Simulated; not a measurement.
# SiO2: properties at the relaxed cell, part 2 of 2

Aim: for SiO2, compare with the cell as listed and compute the optical spectrum.

DFT r2SCAN, scalar-relativistic, plane waves, PAW.

## 4. Optical spectrum

input.yaml reads:

```yaml
crystal:
  lattice:
    - [6.2565586423, 3.6122258163, 2.3749580762]
    - [-6.2565586423, 3.6122258163, 2.3749580762]
    - [0.0, -7.2244516326, 2.3749580763]
  atoms:
    - { symbol: Si, position: [0.2153793026, 0.7315204936, 0.9458132136] }
    - { symbol: Si, position: [0.7315204936, 0.9458132136, 0.2153793026] }
    - { symbol: Si, position: [0.7846206974, 0.2684795064, 0.0541867864] }
    - { symbol: Si, position: [0.2684795064, 0.0541867864, 0.7846206974] }
    - { symbol: Si, position: [0.9458132136, 0.2153793026, 0.7315204936] }
    - { symbol: Si, position: [0.0541867864, 0.7846206974, 0.2684795064] }
    - { symbol: O, position: [0.5352083394, 0.2178543894, 0.9663790489] }
    - { symbol: O, position: [0.8360973057, 0.1581778999, 0.196061043] }
    - { symbol: O, position: [0.0336209511, 0.4647916606, 0.7821456106] }
    - { symbol: O, position: [0.4647916606, 0.7821456106, 0.0336209511] }
    - { symbol: O, position: [0.803938957, 0.1639026943, 0.8418221001] }
    - { symbol: O, position: [0.8418221001, 0.803938957, 0.1639026943] }
    - { symbol: O, position: [0.1581778999, 0.196061043, 0.8360973057] }
    - { symbol: O, position: [0.1639026943, 0.8418221001, 0.803938957] }
    - { symbol: O, position: [0.196061043, 0.8360973057, 0.1581778999] }
    - { symbol: O, position: [0.7821456106, 0.0336209511, 0.4647916606] }
    - { symbol: O, position: [0.2178543894, 0.9663790489, 0.5352083394] }
    - { symbol: O, position: [0.9663790489, 0.5352083394, 0.2178543894] }
basis:
  ecutwfc: 500
kpoints:
  mp_grid: { grid: [6, 6, 6] }
hamiltonian:
  xc: r2scan
scf:
  occupations: { method: gaussian, width: 0.02 }
  n_extra_bands: 72
output:
  forces: false
  stress: false
  eigenvalues: true
  optics: { e_range: [0, 14], sigma: 0.1, nscf_kmesh: { grid: [9, 9, 9] } }
checkpoint:
  read: start.run
  write: ck
  compress: false
  write_wavefunctions: false
  write_every: 100000
```

The run is started by

```sh
$ dft run input.yaml --threads 4 --pin off --max-ram 10240MiB --backend cpu --events-out ev --progress --plain --runs-dir out
```

The log of the run:

```text
Warning: RAYON_NUM_THREADS=4 ignored (pool sized by the plan → 4); use --threads N
scf.n_extra_bands = 72 over 48 filled bands (N_el = 96.0): the run solves 120 bands
Engine: dft, x86_64-unknown-linux-gnu
Pseudopotentials: kind: paw
Pseudopotential: Si, paw, valence charge 4, recommended cutoff 500 eV (meta_gga), Si.paw
Pseudopotential: O, paw, valence charge 6, recommended cutoff 500 eV (meta_gga), O.paw
Functional definition: r2SCAN
  parameter k0 = 0.174
  parameter k1 = 0.065
  parameter a1 = 4.9479
  exchange = r2scan_x(k0 = k0, k1 = k1, a1 = a1)
  correlation = r2scan_c
Crystal: 18 atoms, lattice volume = 322.046 Å³
Basis set: ecut = 500 eV, 8175 PW (Γ), exchange–correlation on 240×240×240 points (64 copies of the dense FFT grid, shifted against one another)
Bands: 120, of which v1, the nominal top of the filled ones, is band 48 counted from 1 (47 counted from 0)
Symmetry: 6 space group operations
Space group: R-3 (ITA 148), of the structure as read, at distance tolerance 6.9e-5 Å
k-points: 40 of 216
Non-local potential: Si, projectors of the file, l = 0: 2, l = 1: 2, l = 2: 2
Non-local potential: O, projectors of the file, l = 0: 2, l = 1: 2, l = 2: 1
PAW form: soft (Blöchl's): semilocal exchange-correlation on the pseudo side does not see the compensation charge
PAW frozen core: Si, regenerated for the run's functional (the file was generated under x = pbe(κ = 0.804, μ = 0.2195149727645171), c = pbe(β = 0.06672455060314922))
PAW frozen core: O, regenerated for the run's functional (the file was generated under x = pbe(κ = 0.804, μ = 0.2195149727645171), c = pbe(β = 0.06672455060314922))
PAW one-centre angular grid: Si, 302 points (default); XC on 160 Gauss nodes
PAW one-centre angular grid: O, 302 points (default); XC on 160 Gauss nodes
Initial density: read from a saved state, or passed on in memory by an earlier SCF of this step, an earlier step, the calling program or the single point that the run made first
Stability of the state it starts from, as read at its close in the unpolarized treatment: not read negative (Ritz values of 1 − χ₀K, real part plus size of imaginary part, from 0.89 to 1.4, by its mixing steps under the symmetry group of the SCF that read it)
Initial wavefunctions: pseudopotential atomic-orbital guess
Functional: x = r2scan, c = r2scan; τ floored in thin density (d = 2e-4 eV/Å³)
iter 1 solved again at ethr=2.00e-7 eV; its pass at ethr=3.10e-3 eV (dr2=1.92e-4 eV) is discarded
SCF iter   1: F=—  HF=-10680.295751 eV  |F-HF|=—  |Δ(HF+E_count)|=         —  Δρ=1.92e-6  dr2=1.10e-8  dr2_τ=7.35e-10  ethr=2.00e-7  ⟨swp⟩=11.9  Hψ=44143  notcnv=0  defer=29
eigensolver tolerance schedule: the retry pair's looser diagonalisation over-reported the residual by 17548.47 of it (diagonalisation noise at an unbounded share of the residual, at the tolerance the schedule requests for it); recorded, not acted on — ethr = c·dr2/N_el stays at c = 1.0e-1
preconditioner: auto → Resta (q_TF=auto, 2.230 Å⁻¹)  ε∞=1.8  [insulator: Δε(μ)=6.441 eV  Ē_g=23.082 eV  σ=0.020 eV  W_gap=1.00  n_scr=54 (ndim 8)  ℏωp=20.3 eV  f_vac=0.358  D(μ)=0.00/eV (n_scr^D=0)  ε∞_Penn≈1.8  vacuum switching on, ρ_ref=3.9e-2 e/Å³]
SCF iter   2: F=—  HF=-10680.295919 eV  |F-HF|=—  |Δ(HF+E_count)|=   1.68e-4  Δρ=7.55e-7  dr2=9.75e-10  dr2_τ=2.87e-10  ethr=1.14e-11  ⟨swp⟩=3.3  Hψ=9025  notcnv=0  defer=19
SCF iter   3: F=—  HF=-10680.295919 eV  |F-HF|=—  |Δ(HF+E_count)|=  1.75e-10  Δρ=2.81e-7  dr2=1.48e-10  dr2_τ=1.50e-11  ethr=1.02e-12  ⟨swp⟩=2.9  Hψ=4432  notcnv=0  defer=18
SCF iter   4: F=-10680.295919 eV  HF=-10680.295919 eV  |F-HF|=9.09e-12  |Δ(HF+E_count)|=  2.91e-11  Δρ=6.21e-8  dr2=7.89e-12  dr2_τ=1.71e-12  ethr=1.00e-12  ⟨swp⟩=9.4  Hψ=23820  notcnv=0
SCF 1 converged in 4 iterations: F = -10680.295919 eV  dr2 = 7.89e-12
NSCF: frozen V_eff on 125 k-points
Optics k sum: 0 of 125 k-points
[...]
NSCF: frozen V_eff on 1 k-points
NSCF: frozen V_eff on 1 k-points
NSCF: frozen V_eff on 1 k-points
NSCF: frozen V_eff on 1 k-points
NSCF: frozen V_eff on 1 k-points
SCF converged after 4 iterations
Free energy (F): -10680.295919 eV
Harris-Foulkes:  -10680.295919 eV  (|F-HF|=9.09e-12)
Internal energy: -10680.295919 eV  (E = F + TS)
E sigma→0 (E₀):  -10680.295919 eV
Fermi energy:    2.324301 eV
--- Per-component energies (eV) ---
  E_band       = -772.670088
  E_kinetic    = 2431.223925
  E_local      = -9059.385977  (includes V_loc(G=0)·N_el)
  E_nonlocal   = 707.997132
  E_hartree    = 3556.827158
  E_xc         = -1199.960088
  E_vxc        = -1589.148452  (∫ρ·V_xc dr)
  E_paw        = -5051.697158  (= ΣΔE_a)
  E_vpaw       = -477.709621  (= ΣTr[D̂ρ^β])
  E_aug_tail   = 0.012506  (compensation charges beyond the density's cutoff)
  E_vtau       = 100.686064  (kinetic-family band-sum trace: ∫τ·v_τ [+ j·A + Jᵃ·Aᵃ] dr)
  E_ewald      = -2064.471528
  E_core_change = -0.841889  (= ΣΔE_core)
  E_smearing   = -0.000000  (= −TS)
  E_closure    = 0.000000  (closes the sum)
  Σ components = -10680.295919   (vs F -10680.295919, Δ=0.00e0)
--- Band table (eV; the first three rows and the last of 40) ---
  k-point 0: bands = ["-21.2582", "-20.3356", "-20.3134", "-20.3134", "-19.8883", "-19.8883", "-19.2209", "-19.2209", "-19.2146", "-19.2146", "-19.2016", "-19.1983", "-9.3169", "-9.3169", "-8.4654", "-8.4654", "-8.2176", "-6.5467", "-6.5092", "-6.3599", "-6.3599", "-6.1781", "-6.1781", "-5.4602", "-4.3160", "-4.3160", "-3.9113", "-3.5006", "-3.4420", "-3.4420", "-3.0925", "-3.0925", "-2.9958", "-2.7315", "-2.7315", "-2.7024", "-2.4351", "-2.4351", "-2.3545", "-2.0008", "-1.9632", "-1.9632", "-1.6226", "-1.6226", "-1.3619", "-1.2582", "-1.2582", "-1.0220", "5.5446", "8.8962", "8.8962", "9.1508", "9.1508", "9.1605", "9.2167", "9.3897", "9.5246", "9.5246", "10.0194", "10.0814", "10.0814", "10.3242", "10.3242", "10.6811", "10.8801", "10.9900", "11.3225", "11.3225", "12.0594", "12.2222", "12.2222", "12.7589", "12.8652", "12.8652", "13.5389", "13.5456", "13.6666", "13.6666", "13.9494", "13.9494", "14.6792", "14.6792", "14.7700", "14.9714", "15.2506", "15.2506", "15.3387", "15.3387", "16.2000", "16.4013", "16.4013", "16.6873", "16.6873", "16.9179", "17.1315", "17.2326", "17.2326", "17.3009", "17.3009", "17.3580", "18.0014", "18.0014", "18.7049", "18.9521", "18.9521", "18.9952", "19.4960", "19.4960", "19.9897", "20.4612", "20.4612", "20.8839", "21.2320", "21.3579", "21.3579", "21.6118", "21.6657", "22.4347", "22.4347", "22.6597"]
  k-point 1: bands = ["-21.2212", "-20.4469", "-20.3429", "-20.3196", "-19.8685", "-19.7815", "-19.2339", "-19.2236", "-19.2158", "-19.2073", "-19.2041", "-19.1970", "-9.5047", "-9.3303", "-8.4646", "-8.2364", "-8.1940", "-6.5577", "-6.5139", "-6.3804", "-6.3351", "-6.1790", "-6.1369", "-5.5130", "-4.3240", "-4.2896", "-3.9206", "-3.5432", "-3.4621", "-3.4292", "-3.0634", "-3.0579", "-3.0078", "-2.7694", "-2.7139", "-2.6873", "-2.4588", "-2.4280", "-2.4135", "-2.0484", "-2.0054", "-1.9259", "-1.6378", "-1.5719", "-1.3369", "-1.2711", "-1.2577", "-1.0054", "5.7338", "8.6451", "8.8589", "8.9205", "9.0034", "9.0758", "9.1452", "9.5425", "9.6224", "9.6898", "9.8080", "10.0917", "10.2040", "10.2989", "10.5506", "10.7075", "10.9599", "11.0685", "11.3037", "11.4092", "11.9964", "12.0471", "12.1292", "12.7844", "12.8926", "13.1091", "13.3575", "13.5453", "13.5947", "13.7306", "13.8997", "14.2109", "14.4987", "14.6988", "14.8223", "15.0300", "15.1189", "15.2300", "15.4522", "15.4677", "16.0094", "16.2562", "16.4591", "16.5099", "16.7573", "16.9151", "17.0287", "17.1181", "17.2377", "17.3630", "17.6274", "17.7626", "18.0044", "18.0742", "18.5818", "18.8752", "19.0765", "19.3319", "19.4718", "19.7385", "19.9543", "20.1509", "20.4178", "20.8586", "20.9220", "21.1975", "21.4912", "21.4959", "21.7859", "22.0379", "22.2356", "22.6064"]
  k-point 2: bands = ["-21.1166", "-20.6739", "-20.3591", "-20.3284", "-19.8297", "-19.6351", "-19.2548", "-19.2353", "-19.2165", "-19.2067", "-19.1988", "-19.1958", "-9.7478", "-9.3556", "-8.4750", "-8.2580", "-7.7291", "-6.7233", "-6.4610", "-6.3917", "-6.3035", "-6.1601", "-6.0272", "-5.6555", "-4.3415", "-4.2269", "-3.9335", "-3.6138", "-3.5145", "-3.4079", "-3.1368", "-3.0005", "-2.9429", "-2.7818", "-2.6690", "-2.6273", "-2.5463", "-2.4660", "-2.4147", "-2.2212", "-2.0663", "-1.8480", "-1.6818", "-1.5352", "-1.2734", "-1.2569", "-1.2246", "-1.0137", "6.2546", "7.8777", "8.6991", "8.7606", "8.9692", "9.0208", "9.0941", "9.5151", "9.6277", "9.6942", "10.0435", "10.0766", "10.3277", "10.3827", "10.5584", "10.9567", "11.0686", "11.1071", "11.3493", "11.5871", "11.8750", "12.0053", "12.0265", "12.4046", "13.0089", "13.1999", "13.2583", "13.5463", "13.6615", "13.7338", "13.9495", "14.1808", "14.5822", "14.8326", "14.8997", "14.9775", "15.1698", "15.3008", "15.4777", "15.6872", "15.8814", "16.1703", "16.3007", "16.5978", "16.6415", "16.6670", "17.0956", "17.1304", "17.2502", "17.5685", "17.7891", "17.8589", "18.0727", "18.2696", "18.7842", "18.9727", "19.1375", "19.3633", "19.5390", "19.7527", "19.9902", "20.0736", "20.3406", "20.5690", "20.6921", "21.2075", "21.4455", "21.6322", "21.7184", "21.8763", "22.0238", "22.4104"]
  k-point 39: bands = ["-20.8450", "-20.8450", "-20.3411", "-20.3411", "-20.3264", "-19.3060", "-19.2177", "-19.2096", "-19.2096", "-19.1918", "-19.1880", "-19.1880", "-10.4822", "-8.5640", "-8.5640", "-8.5213", "-6.9399", "-6.9399", "-6.3776", "-6.3776", "-6.2815", "-6.0663", "-6.0663", "-5.9583", "-4.4580", "-3.9406", "-3.9406", "-3.6404", "-3.4627", "-3.4627", "-3.3019", "-2.8923", "-2.8923", "-2.8154", "-2.6025", "-2.6025", "-2.6024", "-2.6024", "-2.3319", "-2.2608", "-2.1143", "-2.1143", "-2.0646", "-1.4179", "-1.4179", "-1.1306", "-1.1306", "-0.8960", "7.7657", "7.7978", "7.7978", "8.2382", "8.2824", "8.2824", "9.5974", "9.5974", "9.7384", "9.8895", "10.3091", "10.3091", "10.9436", "10.9982", "10.9982", "10.9983", "11.3137", "11.3137", "11.4212", "11.4212", "11.4451", "11.8785", "11.8785", "12.2100", "12.4572", "13.1316", "13.1316", "13.3577", "13.3577", "13.3751", "13.7791", "14.0217", "14.0217", "14.7605", "14.8338", "15.0503", "15.0503", "15.4080", "15.4997", "15.4997", "15.9252", "15.9900", "15.9900", "16.3227", "16.8125", "16.8125", "17.3480", "17.5263", "17.8573", "17.8573", "18.1722", "18.1722", "18.5031", "18.5575", "18.8643", "18.8643", "19.8461", "19.8461", "20.0505", "20.0505", "20.1564", "20.7765", "21.1185", "21.1203", "21.1203", "21.2213", "21.2213", "21.3977", "21.5074", "21.5118", "21.5118", "22.2297"]
```

Run time: 10 min. Hardware: 4 threads of Intel Xeon 6975P-C (Granite Rapids), shared host; peak memory 6.4 GiB.

start.run is the saved state of the run that this one goes on from.

The spectrum is a sum over interband transitions of independent particles, without local fields or excitons. The solved bands cover transitions up to 12.0 eV in what follows. From optics.tsv, light polarised along x:

```
E (eV)    ε₁    ε₂
   0.4  1.99  0.00
   0.8  2.00  0.00
   1.2  2.00  0.00
   1.6  2.01  0.00
   2.0  2.01  0.00
   2.4  2.02  0.00
   2.8  2.03  0.00
   3.2  2.05  0.00
   3.6  2.07  0.00
   4.0  2.09  0.00
   4.4  2.11  0.00
   4.8  2.13  0.00
   5.2  2.17  0.00
   5.6  2.20  0.00
   6.0  2.25  0.00
   6.4  2.30  0.00
   6.8  2.37  0.00
   7.2  2.45  0.00
   7.6  2.57  0.01
   8.0  2.73  0.03
   8.4  3.01  0.25
   8.8  3.03  0.49
   9.2  3.04  0.65
   9.6  3.09  0.79
  10.0  3.40  0.99
  10.4  3.58  1.88
  10.8  2.29  2.72
  11.2  1.60  1.90
  11.6  1.70  1.81
  12.0  1.75  1.34
```

## 5. Results

The summary covers parts 1 to 2.

| quantity | value |
| --- | --- |
| listed cell | 0.1 meV/atom above the relaxed cell, 0.1 GPa, gap 6.44 eV |
| listed cell, atoms relaxed | 0.0 meV/atom above the relaxed cell, 0.1 GPa, gap 6.45 eV |
| highest peak of ε₂ (x) | 2.7 at 10.8 eV |
| reflectivity at 2.2 eV (x) | 0.03 |
| ε₁ at zero energy (x) | 1.99 |
| α passes 10⁴ cm⁻¹ (x) | at 8.2 eV |

What this shows: Held at the listed cell, the crystal is under 0.1 GPa and lies 0.0 meV/atom higher. The absorption edge (8.2 eV along x) is to be set beside the least direct gap on the SCF mesh, 6.57 eV; the first transitions are weak or forbidden. The energies are Kohn-Sham differences, with no quasiparticle shift and no excitons. With a semilocal gap the spectrum usually lies too low in energy, while excitons would move weight downwards.
